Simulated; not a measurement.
# YIr2Si2 (I4/mmm): the volume at zero pressure, part 2 of 3

Aim: the volume at which the pressure of YIr2Si2 (I4/mmm) vanishes.

DFT r²SCAN, scalar-relativistic, plane waves, PAW.

## 3. Another level, run 2

The COD entry's cell or inner coordinates are ideal or old and differ from later refinements, so a difference from it is no clean test against experiment.

File input.yaml:

```yaml
crystal:
  lattice:
    - [-2.0398360494, 2.0398360494, 4.996341363]
    - [2.0398360494, -2.0398360494, 4.996341363]
    - [2.0398360494, 2.0398360494, -4.996341363]
  atoms:
    - { symbol: "Y", position: [0.0, 0.0, 0.0] }
    - { symbol: Si, position: [0.3784458801, 0.3784458801, 0.0] }
    - { symbol: Si, position: [0.6215541199, 0.6215541199, 0.0] }
    - { symbol: Ir, position: [0.75, 0.25, 0.5], spin: 1.0 }
    - { symbol: Ir, position: [0.25, 0.75, 0.5], spin: 1.0 }
basis:
  ecutwfc: 500
  ecutrho_ratio: 4
kpoints:
  mp_grid: { grid: [14, 14, 14] }
hamiltonian:
  xc: r2scan
scf:
  occupations: { method: gaussian, width: 0.05 }
output:
  forces: true
  stress: true
  eigenvalues: true
  populations: true
magnetization:
  spin_polarized: true
relax:
  f_tol: 0.02
  max_steps: 40
  cell: { stress_tol: 0.2, fix: [volume] }
```

Launch:

```
dft run input.yaml --threads 4 --pin off --max-ram 10240MiB --backend cpu --events-out ev --progress --plain --runs-dir out
```

Output:

```text
Warning: RAYON_NUM_THREADS=4 ignored (pool sized by the plan → 4); use --threads N
Engine: dft, aarch64-unknown-linux-gnu
Pseudopotentials: kind: paw
Pseudopotential: Y, paw, valence charge 11, recommended cutoff 500 eV (meta_gga), Y.paw
Pseudopotential: Si, paw, valence charge 4, recommended cutoff 500 eV (meta_gga), Si.paw
Pseudopotential: Ir, paw, valence charge 17, recommended cutoff 500 eV (meta_gga), Ir.paw
Functional definition: r2SCAN
  parameter k0 = 0.174
  parameter k1 = 0.065
  parameter a1 = 4.9479
  exchange = r2scan_x(k0 = k0, k1 = k1, a1 = a1)
  correlation = r2scan_c
Crystal: 5 atoms, lattice volume = 83.158 Å³
Basis set: ecut = 500 eV, 2131 PW (Γ), exchange–correlation on 180×180×180 points (64 copies of the dense FFT grid, shifted against one another)
Bands: 33, of which v1, the nominal top of the filled ones, is band 27 counted from 1 (26 counted from 0)
Symmetry: 16 space group operations
Space group: I4/mmm (ITA 139), of the structure as read, at distance tolerance 4.4e-5 Å
Magnetic group: BNS 139.531 (UNI 1191), of the structure as read, at distance tolerance 4.4e-5 Å
k-points: 244 of 2744
Non-local potential: Y, projectors of the file, l = 0: 3, l = 1: 2, l = 2: 2, l = 3: 1
Non-local potential: Si, projectors of the file, l = 0: 2, l = 1: 2, l = 2: 2
Non-local potential: Ir, projectors of the file, l = 0: 3, l = 1: 2, l = 2: 2, l = 3: 1
PAW form: soft (Blöchl's): semilocal exchange-correlation on the pseudo side does not see the compensation charge
PAW frozen core: Y, regenerated for the run's functional (the file was generated under x = pbe(κ = 0.804, μ = 0.2195149727645171), c = pbe(β = 0.06672455060314922))
PAW frozen core: Si, regenerated for the run's functional (the file was generated under x = pbe(κ = 0.804, μ = 0.2195149727645171), c = pbe(β = 0.06672455060314922))
PAW frozen core: Ir, regenerated for the run's functional (the file was generated under x = pbe(κ = 0.804, μ = 0.2195149727645171), c = pbe(β = 0.06672455060314922))
PAW one-centre angular grid: Y, 590 points (default); XC on 160 Gauss nodes
PAW one-centre angular grid: Si, 302 points (default); XC on 160 Gauss nodes
PAW one-centre angular grid: Ir, 590 points (default); XC on 160 Gauss nodes
Initial density: superposition of atomic densities (chi_scale 0.1, normalization cell, long waves kept (reshape's long-wave potential 0.00 eV rms))
Starting moments: Σ|m| = 2 μB on 2 of 5 sites
Initial wavefunctions: pseudopotential atomic-orbital guess
Functional: x = r2scan, c = r2scan; τ floored in thin density (d = 2e-4 eV/Å³)
SCF iter   1: F=—  HF=-29040.455909 eV  |F-HF|=—  |Δ(HF+E_count)|=         —  Δρ=4.26e-2 (↑4.26e-2 ↓2.29e-2)  dr2=3.34e0  dr2_τ=7.88e-2  dr2_m=2.23e-1  M=0.597 μB ∫|m|=0.889 μB  β_m=0.43  ethr=3.10e-3  ⟨swp⟩=6.0  Hψ=64551  notcnv=0
Mixer restart at iter 1: flushing history
preconditioner: auto → Kerker (q_TF=auto, 2.531 Å⁻¹)  [metal: Δε(μ)=0.013 eV  Ē_g=7.369 eV  σ=0.050 eV  W_gap=0.15  n_scr=32 (ndim 8)  ℏωp=21.9 eV  f_vac=0.000  D(μ)=1.45/eV (n_scr^D=10)]
spin=Collinear: Kerker preconditioning applied to the charge; magnetization (m = ρ↑ − ρ↓) channel mixes plain (no charge-response kernel on spin).
SCF iter   2: F=—  HF=-29040.168415 eV  |F-HF|=—  |Δ(HF+E_count)|=   2.87e-1  Δρ=2.72e-2 (↑2.72e-2 ↓1.69e-2)  dr2=9.97e-1  dr2_τ=1.41e-2  dr2_m=1.20e-1  M=0.421 μB ∫|m|=0.707 μB  β_m=0.43  ethr=3.10e-3  ⟨swp⟩=2.2  Hψ=23802  notcnv=0  defer=795  κ⁻¹=1.0e0(r=1)
SCF iter   3: F=—  HF=-29040.561050 eV  |F-HF|=—  |Δ(HF+E_count)|=   3.93e-1  Δρ=1.08e-2 (↑1.02e-2 ↓1.08e-2)  dr2=1.55e-1  dr2_τ=1.80e-3  dr2_m=2.52e-2  M=0.254 μB ∫|m|=0.471 μB  β_m=0.58  ethr=1.88e-3  ⟨swp⟩=2.3  Hψ=25690  notcnv=0  defer=794  κ⁻¹=5.0e-2(r=2)
SCF iter   4: F=—  HF=-29041.031151 eV  |F-HF|=—  |Δ(HF+E_count)|=         —  Δρ=9.32e-3 (↑7.56e-3 ↓9.32e-3)  dr2=1.21e-1  dr2_τ=2.64e-3  dr2_m=2.50e-2  M=0.046 μB ∫|m|=0.162 μB  β_m=0.34  ethr=2.93e-4  ⟨swp⟩=1.7  Hψ=19412  notcnv=0  defer=771
Mixer restart at iter 4: flushing history
SCF iter   5: F=—  HF=-29041.108578 eV  |F-HF|=—  |Δ(HF+E_count)|=   7.74e-2  Δρ=7.23e-3 (↑5.54e-3 ↓7.23e-3)  dr2=9.35e-2  dr2_τ=3.93e-4  dr2_m=1.26e-2  M=0.038 μB ∫|m|=0.130 μB  β_m=0.30  ethr=2.28e-4  ⟨swp⟩=1.0  Hψ=16218  notcnv=0  defer=818  κ⁻¹=1.0e0(r=1)
SCF iter   6: F=—  HF=-29041.191042 eV  |F-HF|=—  |Δ(HF+E_count)|=   8.25e-2  Δρ=1.94e-3 (↑1.85e-3 ↓1.94e-3)  dr2=2.85e-2  dr2_τ=1.09e-4  dr2_m=9.97e-5  M=0.012 μB ∫|m|=0.038 μB  β_m=0.30  ethr=1.76e-4  ⟨swp⟩=2.5  Hψ=26375  notcnv=0  defer=833  κ⁻¹=4.1e-2(r=2)
SCF iter   7: F=—  HF=-29041.176217 eV  |F-HF|=—  |Δ(HF+E_count)|=   1.48e-2  Δρ=1.51e-3 (↑1.51e-3 ↓1.49e-3)  dr2=6.14e-3  dr2_τ=6.94e-5  dr2_m=7.53e-4  M=0.004 μB ∫|m|=0.016 μB  β_m=0.30  ethr=5.39e-5  ⟨swp⟩=2.1  Hψ=23973  notcnv=0  defer=828  κ⁻¹=1.9e-2(r=3)
SCF iter   8: F=—  HF=-29041.186975 eV  |F-HF|=—  |Δ(HF+E_count)|=   1.08e-2  Δρ=6.91e-4 (↑6.18e-4 ↓6.91e-4)  dr2=1.50e-3  dr2_τ=1.21e-5  dr2_m=9.83e-6  M=0.007 μB ∫|m|=0.011 μB  β_m=1.00  ethr=1.16e-5  ⟨swp⟩=1.2  Hψ=16617  notcnv=0  defer=827  κ⁻¹=1.6e-3(r=4)
SCF iter   9: F=—  HF=-29041.189130 eV  |F-HF|=—  |Δ(HF+E_count)|=   2.15e-3  Δρ=1.86e-4 (↑1.74e-4 ↓1.86e-4)  dr2=6.19e-5  dr2_τ=1.81e-6  dr2_m=1.03e-6  M=0.005 μB ∫|m|=0.006 μB  β_m=1.00  ethr=2.83e-6  ⟨swp⟩=2.0  Hψ=27910  notcnv=0  defer=827  κ⁻¹=1.9e-4(r=5)
SCF iter  10: F=—  HF=-29041.189154 eV  |F-HF|=—  |Δ(HF+E_count)|=   2.43e-5  Δρ=1.31e-4 (↑1.26e-4 ↓1.31e-4)  dr2=3.31e-5  dr2_τ=5.40e-7  dr2_m=2.30e-7  M=0.003 μB ∫|m|=0.004 μB  β_m=0.30  ethr=1.17e-7  ⟨swp⟩=2.1  Hψ=21945  notcnv=0  defer=826  κ⁻¹=6.7e-5(r=6)
SCF iter  11: F=—  HF=-29041.189168 eV  |F-HF|=—  |Δ(HF+E_count)|=   1.42e-5  Δρ=5.88e-5 (↑4.47e-5 ↓5.88e-5)  dr2=3.40e-6  dr2_τ=5.75e-8  dr2_m=1.22e-6  M=-0.001 μB ∫|m|=0.002 μB  β_m=0.76  ethr=6.25e-8  ⟨swp⟩=2.0  Hψ=24660  notcnv=0  defer=826  κ⁻¹=5.9e-6(r=7)
SCF iter  12: F=—  HF=-29041.189174 eV  |F-HF|=—  |Δ(HF+E_count)|=   5.80e-6  Δρ=3.39e-5 (↑2.59e-5 ↓3.39e-5)  dr2=1.47e-6  dr2_τ=2.37e-8  dr2_m=2.74e-7  M=-0.001 μB ∫|m|=0.002 μB  β_m=1.00  ethr=6.42e-9  ⟨swp⟩=2.0  Hψ=23209  notcnv=0  defer=825  κ⁻¹=4.9e-6(r=8)
SCF iter  13: F=—  HF=-29041.189176 eV  |F-HF|=—  |Δ(HF+E_count)|=   1.92e-6  Δρ=1.28e-5 (↑1.28e-5 ↓1.11e-5)  dr2=3.70e-7  dr2_τ=3.54e-9  dr2_m=9.50e-9  M=-0.001 μB ∫|m|=0.001 μB  β_m=0.82  ethr=2.77e-9  ⟨swp⟩=2.1  Hψ=24996  notcnv=0  defer=825  κ⁻¹=1.5e-6(r=8)
SCF iter  14: F=—  HF=-29041.189176 eV  |F-HF|=—  |Δ(HF+E_count)|=   2.62e-7  Δρ=8.86e-6 (↑8.86e-6 ↓7.91e-6)  dr2=1.62e-7  dr2_τ=1.55e-9  dr2_m=1.16e-8  M=-0.000 μB ∫|m|=0.001 μB  β_m=1.00  ethr=6.97e-10  ⟨swp⟩=2.0  Hψ=24349  notcnv=0  defer=825  κ⁻¹=1.0e-6(r=8)
SCF iter  15: F=—  HF=-29041.189177 eV  |F-HF|=—  |Δ(HF+E_count)|=   6.58e-7  Δρ=3.41e-6 (↑3.23e-6 ↓3.41e-6)  dr2=3.36e-8  dr2_τ=3.82e-10  dr2_m=6.84e-10  M=0.000 μB ∫|m|=0.000 μB  β_m=1.00  ethr=3.05e-10  ⟨swp⟩=2.1  Hψ=25149  notcnv=0  defer=825  κ⁻¹=8.0e-7(r=8)
SCF iter  16: F=—  HF=-29041.189177 eV  |F-HF|=—  |Δ(HF+E_count)|=   4.75e-8  Δρ=2.30e-6 (↑2.30e-6 ↓2.19e-6)  dr2=1.59e-8  dr2_τ=1.91e-10  dr2_m=3.98e-10  M=0.000 μB ∫|m|=0.000 μB  β_m=0.75  ethr=6.33e-11  ⟨swp⟩=2.0  Hψ=23552  notcnv=0  defer=825  κ⁻¹=1.1e-6(r=8)
SCF iter  17: F=—  HF=-29041.189177 eV  |F-HF|=—  |Δ(HF+E_count)|=   5.56e-9  Δρ=1.48e-6 (↑1.48e-6 ↓1.14e-6)  dr2=3.47e-9  dr2_τ=5.09e-11  dr2_m=6.56e-10  M=0.000 μB ∫|m|=0.000 μB  β_m=0.36  ethr=3.00e-11  ⟨swp⟩=7.6  Hψ=62219  notcnv=0  κ⁻¹=1.5e-5(r=8)
SCF iter  18: F=—  HF=-29041.189177 eV  |F-HF|=—  |Δ(HF+E_count)|=   4.80e-9  Δρ=6.79e-7 (↑6.64e-7 ↓6.79e-7)  dr2=3.37e-10  dr2_τ=1.06e-11  dr2_m=2.49e-10  M=0.000 μB ∫|m|=0.000 μB  β_m=0.42  ethr=6.55e-12  ⟨swp⟩=3.0  Hψ=38560  notcnv=0  κ⁻¹=6.0e-6(r=8)
SCF iter  19: F=—  HF=-29041.189177 eV  |F-HF|=—  |Δ(HF+E_count)|=  3.57e-10  Δρ=5.90e-7 (↑4.40e-7 ↓5.90e-7)  dr2=2.62e-10  dr2_τ=1.46e-11  dr2_m=1.46e-10  M=0.000 μB ∫|m|=0.000 μB  β_m=0.30  ethr=1.00e-12  ⟨swp⟩=1.0  Hψ=44693  notcnv=0  κ⁻¹=1.2e-5(r=8)
SCF iter  20: F=-29041.189177 eV  HF=-29041.189177 eV  |F-HF|=2.91e-11  |Δ(HF+E_count)|=  9.68e-10  Δρ=9.85e-8 (↑9.42e-8 ↓9.85e-8)  dr2=1.51e-11  dr2_τ=6.04e-13  dr2_m=3.68e-12  M=-0.000 μB ∫|m|=0.000 μB  ethr=1.00e-12  ⟨swp⟩=2.6  Hψ=31409  notcnv=0
WARN: the starting moments were not kept: the SCF closed with an absolute magnetisation of 2.3e-6 μB, where they sum to 2 μB in size (2 sites). That is at most 0.1 of that sum. Measured as dr2_m measures the in/out step, that magnetisation stands 3.6e-13 eV from none, at or under the dr2_threshold of 1.0e-7 eV: it is no larger than a step whose dr2_m would equal this threshold. The system may hold no moment; this SCF shows only that its start led to no more than that. To try another start: raise the starting moments (crystal.atoms[].spin, magnetization.per_species, magnetization.initial_magnetization, or on a non-collinear deck that types none of these the spinor_matrix: blocks that start its atoms; where the total moment is fixed, keep their sum and leave initial_magnetization as it is; typed ones take the place of any that the run laid by itself, positive ones on a crystal's lanthanoids without a Hubbard term where scf.initial_density.shell_occupations: [] is typed) or, if the notice of its spin-set hold's release reads "site moments contracting" or "site moments show no strong build", lengthen the hold (scf.mixing.spin_hold: { on: { confirm: 4 } }). Each may lead to a state that holds a moment. A second SCF, from the converged charge density, with the starting moments and any scf.initial_density.shell_occupations laid on it anew, would have followed, and was not run: the deck does not ask for one (magnetization.retry_lost_moments is false, the default). To let it run, set magnetization.retry_lost_moments: true and run the deck again, where that key's refused combinations let it; where memory then withholds it, that run's warning says so.
SCF 1 converged in 20 iterations: F = -29041.189177 eV  dr2 = 1.51e-11
relax step   1: F+E_penalty+E_count = -29041.18917666 eV  Δ(F+E_penalty+E_count) = +0.000e0 eV  max|allowed force component| = 3.284e-1 eV/Å  Δτ_max = 0.0000 Å  P = -3.089 GPa  Ω = 83.158 Å³  fix = [volume]  reactions: volume -3.089 GPa  (20 SCF iters, dr2 threshold 1.00e-7 eV, accepted)
[... 18 lines left out ...]
relax step   2: F+E_penalty+E_count = -29041.19169011 eV  Δ(F+E_penalty+E_count) = -2.513e-3 eV  max|allowed force component| = 2.165e-2 eV/Å  Δτ_max = 0.0149 Å  P = -2.660 GPa  Ω = 83.158 Å³  energy of the carried Pulay correction = -4.798e-18 eV  fix = [volume]  reactions: volume -2.660 GPa  (10 SCF iters, dr2 threshold 5.00e-7 eV, accepted)
[... 15 lines left out ...]
relax step   3: F+E_penalty+E_count = -29041.19381327 eV  Δ(F+E_penalty+E_count) = -2.123e-3 eV  max|allowed force component| = 2.650e-2 eV/Å  Δτ_max = 0.0006 Å  P = -2.523 GPa  Ω = 83.158 Å³  energy of the carried Pulay correction = +9.596e-18 eV  fix = [volume]  reactions: volume -2.523 GPa  (9 SCF iters, dr2 threshold 5.00e-7 eV, accepted)
[... 15 lines left out ...]
relax step   4: F+E_penalty+E_count = -29041.19390933 eV  Δ(F+E_penalty+E_count) = -9.606e-5 eV  max|allowed force component| = 1.372e-4 eV/Å  Δτ_max = 0.0012 Å  P = -2.586 GPa  Ω = 83.158 Å³  energy of the carried Pulay correction = +1.401e-15 eV  fix = [volume]  reactions: volume -2.586 GPa  (10 SCF iters, dr2 threshold 4.39e-8 eV, accepted)
[... 18 lines left out ...]
relax step   5: F+E_penalty+E_count = -29041.19391030 eV  Δ(F+E_penalty+E_count) = -9.711e-7 eV  max|allowed force component| = 1.391e-4 eV/Å  Δτ_max = 0.0000 Å  P = -2.586 GPa  Ω = 83.158 Å³  fix = [volume]  reactions: volume -2.586 GPa  stress off target by 1.04e-2 GPa on what of the cell is left free  SCF on the basis re-selected at this cell (its energy is not comparable with the rows above)  (12 SCF iters)
basis re-selected at this cell: Δ(F+E_penalty+E_count) = -9.711e-7 eV, ΔP = +0.000 GPa vs the last step (what re-selecting the basis moved, of the pressure what is left beyond the Pulay correction that the steps carried, after the strain that the cell walked since its last selection, with what the two solves' SCF thresholds leave and, on support functions, any second-order correction that the steps lacked; it is no measure of the basis error at this ecutwfc). This SCF's stress stands 1.04e-2 GPa from its target on what of the cell is left free (relax.cell.stress_tol is 2.00e-1 GPa) and its largest allowed force component is 1.39e-4 eV/Å (relax.f_tol is 2.00e-2 eV/Å): within both
SCF converged after 12 iterations
Stability not checked: this state was not tested for a lower state beside it, because the mixer in use, unlike msr1, does not test its closes by its own steps (another_mixer; see scf.mixing.algorithm and scf.lower_state_search)
Magnetization: 0.0000 μB (26.5000 up, 26.5000 down)
Absolute magnetization: 0.0000 μB (∫|ρ↑−ρ↓|, with the PAW one-centre terms)
Spin contamination: 0.0000 ħ² per cell (⟨S²⟩ above its minimum at these occupations)
Per-site moments (μB) at R_I (Å): [(9.369558583709013e-10, 1.2937365807323857), (-2.583366149309447e-10, 0.9910975560459558), (-2.5833664652361494e-10, 0.9910975560459564), (8.865890655603042e-10, 0.9910975560459558), (8.86588921413573e-10, 0.9910975560459558)]
Free energy (F): -29041.193910 eV
Harris-Foulkes:  -29041.193910 eV  (|F-HF|=3.64e-12)
Internal energy: -29041.191021 eV  (E = F + TS)
E sigma→0 (E₀):  -29041.192466 eV
Entropy (-TS):   -0.002889 eV (-0.578 meV/atom)
Fermi energy:    16.162286 eV
--- Per-component energies (eV) ---
  E_band       = -497.918781
  E_kinetic    = 1641.834260
  E_local      = -4410.549525  (includes V_loc(G=0)·N_el)
  E_nonlocal   = 244.297401
  E_hartree    = 1749.992115
  E_xc         = -787.437662
  E_vxc        = -997.573212  (∫ρ·V_xc dr)
  E_paw        = -22380.259719  (= ΣΔE_a)
  E_vpaw       = -534.450696  (= ΣTr[D̂ρ^β])
  E_aug_tail   = -0.000022  (compensation charges beyond the density's cutoff)
  E_vtau       = 58.539023  (kinetic-family band-sum trace: ∫τ·v_τ [+ j·A + Jᵃ·Aᵃ] dr)
  E_ewald      = -5098.127263
  E_core_change = -0.940606  (= ΣΔE_core)
  E_smearing   = -0.002889  (= −TS)
  E_closure    = -0.000000  (closes the sum)
  Σ components = -29041.193910   (vs F -29041.193910, Δ=0.00e0)
--- Forces (eV/Å), atoms counted from 1 ---
  atom   1  Y     -0.00000000     0.00000000     0.00000000
  atom   2  Si    -0.00000000    -0.00000000     0.00013910
  atom   3  Si     0.00000000    -0.00000000    -0.00013910
  atom   4  Ir     0.00000000     0.00000000     0.00000000
  atom   5  Ir    -0.00000000     0.00000000     0.00000000
  max |Σ_I F_I| component: 2.08e-17 eV/Å
--- Stress (GPa, compression-positive) ---
       -2.581103       0.000000       0.000000
        0.000000      -2.581103       0.000000
       -0.000000      -0.000000      -2.596749
  P = ⅓ Tr σ = -2.5863 GPa (-25.863 kbar)
--- Band table (eV; the first three rows and the last of 488) ---
  k-point 0 ↑: bands = ["-78.3526", "-78.3304", "-34.8280", "-34.8280", "-34.6033", "-34.6033", "-34.5414", "-34.4896", "-28.1559", "-7.4923", "-7.4899", "-7.4899", "3.7484", "7.1174", "8.7000", "10.4587", "10.4751", "10.4751", "12.4045", "13.1198", "13.1198", "13.5425", "13.9271", "14.8369", "14.9206", "14.9206", "15.5498", "16.8428", "18.5517", "18.5517", "19.0101", "19.9989", "20.7091"]
[... 3 lines left out ...]
--- Relaxed structure (4 steps of the walk, 4 accepted, 1 SCFs on fresh bases) ---
  F+E_penalty+E_count = -29041.19391030 eV   max|allowed force component| = 1.391e-4 eV/Å   (the final SCF, on the basis selected at the relaxed cell)
  cell:  # Å, volume = 83.1577 Å³
    - [-2.0407034321619197, 2.0407034321619197, 4.99209496512162]
    - [2.0407034321619197, -2.0407034321619197, 4.99209496512162]
    - [2.0407034321619197, 2.0407034321619197, -4.99209496512162]
  atoms:
    - { symbol: Y, position: [-1.388795000136028e-19, -1.388795000136028e-19, 1.1211890336150084e-35] }
    - { symbol: Si, position: [0.37701990872814556, 0.37701990872814556, -9.441591862021123e-36] }
    - { symbol: Si, position: [0.6229800912718542, 0.6229800912718542, -5.753470040919122e-36] }
    - { symbol: Ir, position: [0.75, 0.24999999999999994, 0.5] }
    - { symbol: Ir, position: [0.24999999999999994, 0.75, 0.5] }
--- Löwdin populations: 5 sites ---
  site symbol       q [e]    m [muB]
     0      Y     10.5950     0.0000
     1     Si      4.2099    -0.0000
     2     Si      4.2099    -0.0000
     3     Ir     16.7098     0.0000
     4     Ir     16.7098     0.0000
  spilling = 0.010671 (of n_electrons = 53.000000)
```

Wall time 6 min (4 threads of Arm Neoverse V1, shared host); peak memory 1.8 GiB.

Relaxation path:

| step | energy from step 1 (meV/atom) | largest force component (eV/Å) | pressure (GPa) | volume (Å³/atom) |
| --- | --- | --- | --- | --- |
| 1 | 0.0 | 0.328 | -3.09 | 16.632 |
| 2 | -0.5 | 0.022 | -2.66 | 16.632 |
| 3 | -0.9 | 0.026 | -2.52 | 16.632 |
| 4 | -0.9 | 0.000 | -2.59 | 16.632 |
| 5 | -0.9 | 0.000 | -2.59 | 16.632 |

Step 1 is the start. Step 5 repeats the geometry before it on a plane-wave basis chosen anew for the final cell, which leaves the energy as it was. The run keeps the 16 symmetry operations that it found, so it can't reach a distortion that breaks them.

Result: volume 16.632 Å³/atom, pressure -2.59 GPa, a metal on this mesh, no moment left.

[end of part 2 of 3]
